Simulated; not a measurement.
# AgAs2: a trial structure relaxed, part 2 of 2

Aim: relax a trial structure of AgAs2 and see where it ends.

DFT PBE, scalar-relativistic, plane waves, PAW. Earlier steps stand in the parts before.

### Step 4. Relaxation on the finer mesh

The end of the coarse run is made exact in the group found at a tolerance of 0.06 Å and reduced to its primitive cell.

Contents of input.yaml:

```yaml
crystal:
  lattice:
    - [3.8970438532, 0.0, 0.0]
    - [0.0, 3.8970438532, 0.0]
    - [0.0, 0.0, 4.1906991381]
  atoms:
    - { symbol: Ag, position: [0.0, 0.0, 0.5] }
    - { symbol: As, position: [0.0, 0.5, 0.0] }
    - { symbol: As, position: [0.5, 0.0, 0.0] }
basis:
  ecutwfc: 420
kpoints:
  mp_grid: { grid: [12, 12, 12] }
hamiltonian:
  xc: pbe
scf:
  occupations: { method: gaussian, width: 0.1 }
output:
  forces: true
  stress: true
  eigenvalues: true
relax:
  adjacent_minimum: "off"
  f_tol: 0.01
  max_steps: 80
  cell: { stress_tol: 0.05 }
```

Command:

```bash
dft run input.yaml --threads 1 --pin off --max-ram 2560MiB --backend cpu --events-out ev --progress --plain --runs-dir out
```

Output:

```text
Warning: RAYON_NUM_THREADS=1 ignored (pool sized by the plan → 1); use --threads N
Engine: dft, aarch64-unknown-linux-gnu
Pseudopotentials: kind: paw
Pseudopotential: Ag, paw, valence charge 19, recommended cutoff 420 eV (normal), Ag.paw
Pseudopotential: As, paw, valence charge 15, recommended cutoff 420 eV (normal), As.paw
Functional definition: PBE
  parameter kappa = 0.804
  parameter beta = 0.06672455060314922
  exchange = pbe_x(kappa = kappa, mu = beta*pi^2/3)
  correlation = pbe_c(beta = beta)
Crystal: 3 atoms, lattice volume = 63.644 Å³
Basis set: ecut = 420 eV, 1263 PW (Γ), exchange–correlation on 54×54×60 points (8 copies of the dense FFT grid, shifted against one another)
Bands: 30, of which v1, the nominal top of the filled ones, is band 25 counted from 1 (24 counted from 0)
Symmetry: 16 space group operations
Space group: P4/mmm (ITA 123), of the structure as read, at distance tolerance 4.0e-5 Å
k-points: 196 of 1728
Non-local potential: Ag, projectors of the file, l = 0: 3, l = 1: 2, l = 2: 2, l = 3: 1
Non-local potential: As, projectors of the file, l = 0: 2, l = 1: 2, l = 2: 3, l = 3: 1
PAW form: soft (Blöchl's): semilocal exchange-correlation on the pseudo side does not see the compensation charge
PAW one-centre angular grid: Ag, 590 points (default); XC on 64 Gauss nodes
PAW one-centre angular grid: As, 590 points (default); XC on 64 Gauss nodes
Initial density: superposition of atomic densities (neutral atoms: chi_scale 0, normalization atom), corrected by the library's trained network
Initial wavefunctions: pseudopotential atomic-orbital guess
Functional: x = pbe(κ = 0.804, μ = 0.2195149727645171), c = pbe(β = 0.06672455060314922)
SCF iter   1: F=—  HF=-17302.138766 eV  |F-HF|=—  |Δ(HF+E_count)|=         —  Δρ=1.94e-3  dr2=2.62e-3  ethr=1.77e-3  ⟨swp⟩=5.4  Hψ=21292  notcnv=0
preconditioner: auto → LDOS  [metal: Δε(μ)=0.018 eV  Ē_g=9.424 eV  σ=0.100 eV  W_gap=0.10  n_scr=18 (ndim 8)  ℏωp=21.3 eV  f_vac=0.062  D(μ)=1.26/eV (n_scr^D=6)  β→1.0]
SCF iter   2: F=—  HF=-17302.139507 eV  |F-HF|=—  |Δ(HF+E_count)|=   7.41e-4  Δρ=1.32e-3  dr2=9.18e-4  ethr=5.34e-6  ⟨swp⟩=2.1  Hψ=11306  notcnv=0  defer=26
SCF iter   3: F=—  HF=-17302.139300 eV  |F-HF|=—  |Δ(HF+E_count)|=   2.07e-4  Δρ=3.93e-4  dr2=8.07e-5  ethr=1.87e-6  ⟨swp⟩=2.0  Hψ=10458  notcnv=0  defer=26
SCF iter   4: F=—  HF=-17302.139301 eV  |F-HF|=—  |Δ(HF+E_count)|=   9.38e-7  Δρ=5.16e-5  dr2=1.51e-6  ethr=1.65e-7  ⟨swp⟩=2.0  Hψ=10165  notcnv=0  defer=26
iter 5 did not close the SCF: its close was put off for the readings that it lacked (scf_convergence_deferred on its scf_iter line)
SCF iter   5: F=-17302.139303 eV  HF=-17302.139303 eV  |F-HF|=7.23e-8  |Δ(HF+E_count)|=   2.31e-6  Δρ=6.94e-6  dr2=2.93e-8  ethr=3.09e-9  ⟨swp⟩=2.0  Hψ=10468  notcnv=0  defer=26
SCF iter   6: F=-17302.139304 eV  HF=-17302.139304 eV  |F-HF|=3.50e-9  |Δ(HF+E_count)|=   9.50e-8  Δρ=1.85e-6  dr2=2.09e-9  ethr=5.97e-11  ⟨swp⟩=5.1  Hψ=24362  notcnv=0
SCF 1 converged in 6 iterations: F = -17302.139304 eV  dr2 = 2.09e-9
relax step   1: F+E_penalty+E_count = -17302.13930350 eV  Δ(F+E_penalty+E_count) = +0.000e0 eV  max|allowed force component| = 4.793e-28 eV/Å  Δτ_max = 0.0000 Å  P = +0.416 GPa  Ω = 63.644 Å³  (6 SCF iters, dr2 threshold 1.00e-7 eV, accepted)
Crystal: 3 atoms, lattice volume = 64.123 Å³
Basis set: ecut = 420 eV, 1261 PW (Γ), exchange–correlation on 54×54×60 points (8 copies of the dense FFT grid, shifted against one another)
Initial density: handed on by an earlier stage of this run
Initial wavefunctions: those handed on with the density
iter 1 solved again at ethr=7.77e-7 eV; its pass at ethr=3.10e-3 eV (dr2=3.81e-4 eV) is discarded
SCF iter   1: F=—  HF=-17302.144796 eV  |F-HF|=—  |Δ(HF+E_count)|=         —  Δρ=7.66e-4  dr2=2.93e-4  ethr=7.77e-7  ⟨swp⟩=2.1  Hψ=32213  notcnv=0
preconditioner: auto → LDOS  [metal: Δε(μ)=0.013 eV  Ē_g=9.362 eV  σ=0.100 eV  W_gap=0.07  n_scr=18 (ndim 8)  ℏωp=21.3 eV  f_vac=0.065  D(μ)=1.13/eV (n_scr^D=6)  β→1.0]
SCF iter   2: F=—  HF=-17302.144841 eV  |F-HF|=—  |Δ(HF+E_count)|=   4.54e-5  Δρ=6.11e-4  dr2=1.90e-4  ethr=5.98e-7  ⟨swp⟩=2.0  Hψ=10682  notcnv=0
SCF iter   3: F=—  HF=-17302.144788 eV  |F-HF|=—  |Δ(HF+E_count)|=   5.33e-5  Δρ=1.47e-4  dr2=1.15e-5  ethr=3.87e-7  ⟨swp⟩=2.0  Hψ=10620  notcnv=0
SCF iter   4: F=-17302.144786 eV  HF=-17302.144786 eV  |F-HF|=2.84e-8  |Δ(HF+E_count)|=   1.78e-6  Δρ=2.23e-5  dr2=2.79e-7  ethr=6.12e-10  ⟨swp⟩=3.8  Hψ=27112  notcnv=0
SCF 2 converged in 4 iterations: F = -17302.144786 eV  dr2 = 2.79e-7
relax step   2: F+E_penalty+E_count = -17302.14478620 eV  Δ(F+E_penalty+E_count) = -5.483e-3 eV  max|allowed force component| = 1.742e-30 eV/Å  Δτ_max = 0.0000 Å  P = -0.280 GPa  Ω = 64.123 Å³  energy of the carried Pulay correction = -9.499e-5 eV  (4 SCF iters, dr2 threshold 3.00e-7 eV, accepted)
Crystal: 3 atoms, lattice volume = 63.681 Å³
iter 1 solved again at ethr=3.75e-7 eV; its pass at ethr=3.10e-3 eV (dr2=1.84e-4 eV) is discarded
SCF iter   1: F=—  HF=-17302.145007 eV  |F-HF|=—  |Δ(HF+E_count)|=         —  Δρ=5.55e-4  dr2=2.87e-4  ethr=3.75e-7  ⟨swp⟩=2.0  Hψ=26894  notcnv=0
preconditioner: auto → LDOS  [metal: Δε(μ)=0.007 eV  Ē_g=9.400 eV  σ=0.100 eV  W_gap=0.04  n_scr=18 (ndim 8)  ℏωp=21.3 eV  f_vac=0.062  D(μ)=1.10/eV (n_scr^D=6)  β→1.0]
SCF iter   2: F=—  HF=-17302.144990 eV  |F-HF|=—  |Δ(HF+E_count)|=   1.73e-5  Δρ=5.78e-4  dr2=1.81e-4  ethr=3.75e-7  ⟨swp⟩=2.0  Hψ=10678  notcnv=0
SCF iter   3: F=—  HF=-17302.144951 eV  |F-HF|=—  |Δ(HF+E_count)|=   3.93e-5  Δρ=6.84e-5  dr2=3.03e-6  ethr=3.70e-7  ⟨swp⟩=2.0  Hψ=10590  notcnv=0
SCF iter   4: F=-17302.144950 eV  HF=-17302.144950 eV  |F-HF|=6.55e-11  |Δ(HF+E_count)|=   5.36e-7  Δρ=6.33e-6  dr2=3.23e-8  ethr=5.08e-10  ⟨swp⟩=3.6  Hψ=25353  notcnv=0
SCF 3 converged in 4 iterations: F = -17302.144950 eV  dr2 = 3.23e-8
relax step   3: F+E_penalty+E_count = -17302.14495030 eV  Δ(F+E_penalty+E_count) = -1.641e-4 eV  max|allowed force component| = 1.446e-29 eV/Å  Δτ_max = 0.0000 Å  P = +0.214 GPa  Ω = 63.681 Å³  energy of the carried Pulay correction = +4.733e-6 eV  (4 SCF iters, dr2 threshold 2.49e-7 eV, accepted)
Crystal: 3 atoms, lattice volume = 63.875 Å³
iter 1 solved again at ethr=8.19e-8 eV; its pass at ethr=3.10e-3 eV (dr2=4.01e-5 eV) is discarded
SCF iter   1: F=—  HF=-17302.145074 eV  |F-HF|=—  |Δ(HF+E_count)|=         —  Δρ=2.62e-4  dr2=6.25e-5  ethr=8.19e-8  ⟨swp⟩=2.1  Hψ=26606  notcnv=0
preconditioner: auto → LDOS  [metal: Δε(μ)=0.013 eV  Ē_g=9.392 eV  σ=0.100 eV  W_gap=0.07  n_scr=18 (ndim 8)  ℏωp=21.3 eV  f_vac=0.063  D(μ)=1.12/eV (n_scr^D=6)  β→1.0]
SCF iter   2: F=—  HF=-17302.145079 eV  |F-HF|=—  |Δ(HF+E_count)|=   5.41e-6  Δρ=2.73e-4  dr2=4.05e-5  ethr=8.19e-8  ⟨swp⟩=2.0  Hψ=10679  notcnv=0
SCF iter   3: F=—  HF=-17302.145069 eV  |F-HF|=—  |Δ(HF+E_count)|=   1.07e-5  Δρ=2.95e-5  dr2=5.77e-7  ethr=8.19e-8  ⟨swp⟩=2.0  Hψ=10584  notcnv=0
SCF iter   4: F=-17302.145069 eV  HF=-17302.145069 eV  |F-HF|=2.55e-10  |Δ(HF+E_count)|=   1.07e-7  Δρ=2.72e-6  dr2=5.37e-9  ethr=4.54e-10  ⟨swp⟩=5.0  Hψ=23738  notcnv=0
SCF 4 converged in 4 iterations: F = -17302.145069 eV  dr2 = 5.37e-9
relax step   4: F+E_penalty+E_count = -17302.14506865 eV  Δ(F+E_penalty+E_count) = -1.183e-4 eV  max|allowed force component| = 3.944e-31 eV/Å  Δτ_max = 0.0000 Å  P = -0.002 GPa  Ω = 63.875 Å³  energy of the carried Pulay correction = -3.945e-5 eV  (4 SCF iters, dr2 threshold 2.23e-7 eV, accepted)
Initial wavefunctions: pseudopotential atomic-orbital guess (no wavefunctions were taken with the density)
iter 1 solved again at ethr=1.88e-8 eV; its pass at ethr=3.10e-3 eV (dr2=9.23e-6 eV) is discarded
SCF iter   1: F=—  HF=-17302.145094 eV  |F-HF|=—  |Δ(HF+E_count)|=         —  Δρ=3.26e-5  dr2=8.46e-8  ethr=1.88e-8  ⟨swp⟩=3.8  Hψ=36417  notcnv=0
preconditioner: auto → LDOS  [metal: Δε(μ)=0.012 eV  Ē_g=9.388 eV  σ=0.100 eV  W_gap=0.07  n_scr=18 (ndim 8)  ℏωp=21.3 eV  f_vac=0.063  D(μ)=1.12/eV (n_scr^D=6)  β→1.0]
SCF iter   2: F=—  HF=-17302.145107 eV  |F-HF|=—  |Δ(HF+E_count)|=   1.22e-5  Δρ=4.27e-6  dr2=5.35e-9  ethr=1.73e-10  ⟨swp⟩=2.0  Hψ=10684  notcnv=0
SCF iter   3: F=—  HF=-17302.145107 eV  |F-HF|=—  |Δ(HF+E_count)|=   7.44e-9  Δρ=1.16e-6  dr2=6.20e-10  ethr=1.09e-11  ⟨swp⟩=2.0  Hψ=10687  notcnv=0
SCF iter   4: F=—  HF=-17302.145107 eV  |F-HF|=—  |Δ(HF+E_count)|=  1.78e-10  Δρ=2.73e-7  dr2=2.98e-11  ethr=1.00e-12  ⟨swp⟩=4.4  Hψ=30873  notcnv=0
SCF iter   5: F=-17302.145107 eV  HF=-17302.145107 eV  |F-HF|=7.28e-12  |Δ(HF+E_count)|=  1.16e-10  Δρ=8.47e-8  dr2=3.87e-12  ethr=1.00e-12  ⟨swp⟩=5.1  Hψ=23693  notcnv=0
SCF 5 converged in 5 iterations: F = -17302.145107 eV  dr2 = 3.87e-12
relax step   5: F+E_penalty+E_count = -17302.14510658 eV  Δ(F+E_penalty+E_count) = -3.793e-5 eV  max|allowed force component| = 4.766e-31 eV/Å  Δτ_max = 0.0000 Å  P = -0.002 GPa  Ω = 63.875 Å³  stress off target by 3.05e-3 GPa  SCF on the basis re-selected at this cell (its energy is not comparable with the rows above)  (5 SCF iters)
basis re-selected at this cell: Δ(F+E_penalty+E_count) = -3.793e-5 eV, ΔP = -0.001 GPa vs the last step (what re-selecting the basis moved, of the pressure what is left beyond the Pulay correction that the steps carried, after the strain that the cell walked since its last selection, with what the two solves' SCF thresholds leave and, on support functions, any second-order correction that the steps lacked; it is no measure of the basis error at this ecutwfc). This SCF's stress stands 3.05e-3 GPa from its target on what of the cell is left free (relax.cell.stress_tol is 5.00e-2 GPa) and its largest allowed force component is 4.77e-31 eV/Å (relax.f_tol is 1.00e-2 eV/Å): within both
SCF converged after 5 iterations
Free energy (F): -17302.145107 eV
Harris-Foulkes:  -17302.145107 eV  (|F-HF|=7.28e-12)
Internal energy: -17302.139517 eV  (E = F + TS)
E sigma→0 (E₀):  -17302.142312 eV
Entropy (-TS):   -0.005590 eV (-1.863 meV/atom)
Fermi energy:    11.416717 eV
--- Per-component energies (eV) ---
  E_band       = -786.447130
  E_kinetic    = 730.558237
  E_local      = -6154.147665  (includes V_loc(G=0)·N_el)
  E_nonlocal   = -1261.020700
  E_hartree    = 3117.909567
  E_xc         = -342.436406
  E_vxc        = -392.123692  (∫ρ·V_xc dr)
  E_paw        = -7571.227716  (= ΣΔE_a)
  E_vpaw       = 54.467070  (= ΣTr[D̂ρ^β])
  E_aug_tail   = 0.000327  (compensation charges beyond the density's cutoff)
  E_ewald      = -5821.775161
  E_smearing   = -0.005590  (= −TS)
  E_closure    = -0.000000  (closes the sum)
  Σ components = -17302.145107   (vs F -17302.145107, Δ=0.00e0)
--- Forces (eV/Å), atoms counted from 1 ---
  atom   1  Ag     0.00000000     0.00000000     0.00000000
  atom   2  As    -0.00000000     0.00000000     0.00000000
  atom   3  As     0.00000000     0.00000000     0.00000000
  max |Σ_I F_I| component: 6.41e-31 eV/Å
--- Stress (GPa, compression-positive) ---
       -0.002067      -0.000000       0.000000
       -0.000000      -0.002067       0.000000
        0.000000       0.000000      -0.003046
  P = ⅓ Tr σ = -0.0024 GPa (-0.024 kbar)
--- Band table (eV; the first three rows and the last of 196) ---
  k-point 0: bands = ["-80.7331", "-44.2659", "-44.1922", "-44.1922", "-24.5809", "-24.5509", "-24.5106", "-24.5106", "-24.5062", "-24.5058", "-24.4814", "-24.4814", "-24.4716", "-24.4662", "-2.2375", "3.5150", "6.5033", "6.7737", "6.7737", "7.1364", "7.5530", "7.9141", "7.9141", "8.4015", "11.8559", "13.3796", "15.5336", "15.6902", "15.6902", "20.7976"]
  k-point 1: bands = ["-80.7331", "-44.2660", "-44.1922", "-44.1922", "-24.5809", "-24.5509", "-24.5106", "-24.5106", "-24.5062", "-24.5057", "-24.4814", "-24.4814", "-24.4716", "-24.4662", "-2.2100", "3.5499", "6.5096", "6.6403", "6.6403", "7.1377", "7.4747", "8.0417", "8.0952", "8.0952", "12.3221", "13.3812", "15.5722", "15.7169", "15.7169", "20.2309"]
  k-point 2: bands = ["-80.7331", "-44.2661", "-44.1922", "-44.1922", "-24.5809", "-24.5509", "-24.5105", "-24.5105", "-24.5062", "-24.5056", "-24.4815", "-24.4815", "-24.4716", "-24.4660", "-2.1327", "3.6514", "6.3825", "6.3825", "6.4984", "7.1416", "7.2576", "7.3467", "8.4894", "8.4894", "13.3095", "13.3854", "15.7412", "15.7921", "15.7921", "19.0965"]
  k-point 195: bands = ["-80.7330", "-44.2665", "-44.1934", "-44.1934", "-24.5450", "-24.5450", "-24.5238", "-24.5238", "-24.5196", "-24.4980", "-24.4942", "-24.4739", "-24.4691", "-24.4691", "0.8442", "0.8442", "5.3088", "6.2717", "6.7797", "7.0129", "7.1998", "7.5838", "7.5838", "8.7749", "8.7749", "11.3411", "15.3405", "17.6670", "18.1974", "22.7042"]
--- Relaxed structure (4 steps of the walk, 4 accepted, 1 SCFs on fresh bases) ---
  F+E_penalty+E_count = -17302.14510658 eV   max|allowed force component| = 4.766e-31 eV/Å   (the final SCF, on the basis selected at the relaxed cell)
  cell:  # Å, volume = 63.8751 Å³
    - [3.9326706311950455, -1.2219031348139735e-33, -2.0678360743005706e-33]
    - [-1.2219031348139735e-33, 3.9326706311950455, -4.041679599769297e-33]
    - [-2.4258048400701922e-33, -4.346233671792428e-33, 4.13006016998179]
  atoms:
    - { symbol: Ag, position: [-5.393438389399682e-34, -2.2683135861879014e-35, 0.5] }
    - { symbol: As, position: [2.6943060951400665e-34, 0.5, 2.437253691881286e-35] }
    - { symbol: As, position: [0.5, -1.0385980505268846e-34, -1.3162674121558174e-35] }
```

It took 3.1 min on 1 thread of Arm Neoverse N1, shared host; peak memory 0.55 GiB.

Relaxation path:

| step | E - E(step 1) (eV/cell) | largest force component (eV/Å) | pressure (GPa) | volume (Å³) |
| --- | --- | --- | --- | --- |
| 1 | 0.0000 | 0.0000 | 0.42 | 63.64 |
| 2 | -0.0055 | 0.0000 | -0.28 | 64.12 |
| 3 | -0.0056 | 0.0000 | 0.21 | 63.68 |
| 4 | -0.0058 | 0.0000 | 0.00 | 63.88 |
| 5 | -0.0058 | 0.0000 | 0.00 | 63.88 |

Step 1 is the start. Step 5 repeats the geometry before it on a plane-wave basis chosen anew for that cell, so its energy need not be comparable with the rows above.

|  | before | after | change |
| --- | --- | --- | --- |
| a (Å) | 3.897 | 3.933 | +0.9 % |
| b (Å) | 3.897 | 3.933 | +0.9 % |
| c (Å) | 4.191 | 4.130 | -1.4 % |
| volume (Å³/atom) | 21.21 | 21.29 | +0.4 % |
| shortest distance (Å) | 2.756 | 2.781 | +0.9 % |
| space group (0.01 Å) | P4/mmm | P4/mmm | same |

The run keeps the 16 symmetry operations of the start, so it could not have lowered the symmetry.

### Step 5. Changed: chi_scale 0.1

Contents of input.yaml:

```yaml
crystal:
  lattice:
    - [3.9326706312, 0.0, 0.0]
    - [0.0, 3.9326706312, 0.0]
    - [0.0, 0.0, 4.13006017]
  atoms:
    - { symbol: Ag, position: [0.0, 0.0, 0.5] }
    - { symbol: As, position: [0.0, 0.5, 0.0] }
    - { symbol: As, position: [0.5, 0.0, 0.0] }
basis:
  ecutwfc: 420
kpoints:
  mp_grid: { grid: [12, 12, 12] }
hamiltonian:
  xc: pbe
scf:
  occupations: { method: gaussian, width: 0.1 }
  initial_density: { chi_scale: 0.1 }
output:
  forces: true
  eigenvalues: true
  stress: true
```

Command:

```bash
dft run input.yaml --threads 1 --pin off --max-ram 2560MiB --backend cpu --events-out ev --progress --plain --runs-dir out
```

Output, shortened:

```text
Warning: RAYON_NUM_THREADS=1 ignored (pool sized by the plan → 1); use --threads N
[...]
[... 4 set-up lines as earlier in the session ...]
[...]
Crystal: 3 atoms, lattice volume = 63.875 Å³
Basis set: ecut = 420 eV, 1261 PW (Γ), exchange–correlation on 54×54×60 points (8 copies of the dense FFT grid, shifted against one another)
Bands: 30, of which v1, the nominal top of the filled ones, is band 25 counted from 1 (24 counted from 0)
[... 2 set-up lines as earlier in the session ...]
k-points: 196 of 1728
[...]
SCF iter   1: F=—  HF=-17302.193393 eV  |F-HF|=—  |Δ(HF+E_count)|=         —  Δρ=1.97e-2  dr2=2.56e-1  ethr=3.10e-3  ⟨swp⟩=4.9  Hψ=20539  notcnv=0
[...]
SCF iter   7: F=-17302.145107 eV  HF=-17302.145107 eV  |F-HF|=1.76e-9  |Δ(HF+E_count)|=   3.01e-8  Δρ=3.92e-6  dr2=1.31e-8  ethr=2.04e-10  ⟨swp⟩=8.1  Hψ=25203  notcnv=0
[...]
SCF converged after 7 iterations
Free energy (F): -17302.145107 eV
[...]
E sigma→0 (E₀):  -17302.142312 eV
Entropy (-TS):   -0.005590 eV (-1.863 meV/atom)
Fermi energy:    11.416664 eV
[...]
--- Forces (eV/Å), atoms counted from 1 ---
  atom   1  Ag     0.00000000     0.00000000     0.00000000
  atom   2  As    -0.00000000     0.00000000     0.00000000
  atom   3  As    -0.00000000    -0.00000000    -0.00000000
[...]
--- Stress (GPa, compression-positive) ---
       -0.002136      -0.000000       0.000000
       -0.000000      -0.002136       0.000000
        0.000000       0.000000      -0.003153
  P = ⅓ Tr σ = -0.0025 GPa (-0.025 kbar)
--- Band table (eV; the first three rows and the last of 196) ---
[...]
```

It took 37 s on 1 thread of Arm Neoverse N1, shared host; peak memory 0.5 GiB.

```
    run     ending  energy change  pressure (GPa)  gap (eV)  force (eV/Å)  cycles     time
 step 4  converged              0             0.0      0.00          0.00       -  3.1 min
variant  converged   0.0 meV/atom             0.0      0.00          0.00       7     37 s
```

With the changed start the energy agrees within 0.5 meV/atom.

### Step 6. What came out

The summary covers parts 1 to 2. Changes of volume or cell count from the first structure of part 1.

| quantity | value |
| --- | --- |
| symmetry at the end (tolerance 0.05 Å) | space group P4/mmm (No. 123) |
| conventional cell | a = 3.933 Å, b = 3.933 Å, c = 4.130 Å, α = 90.00°, β = 90.00°, γ = 90.00° |
| volume | 21.29 Å³/atom |
| energy over the elements | +0.23 eV/atom |
| gap on the mesh | none (metal) |

**Reading.** The space group P4/mmm (No. 123) is kept, and the volume per atom grows by 11.3 % from the first guess. The formation energy is positive, so the separate elements lie lower. No finished test with a distortion of lower symmetry is shown, so the end may be a saddle point.
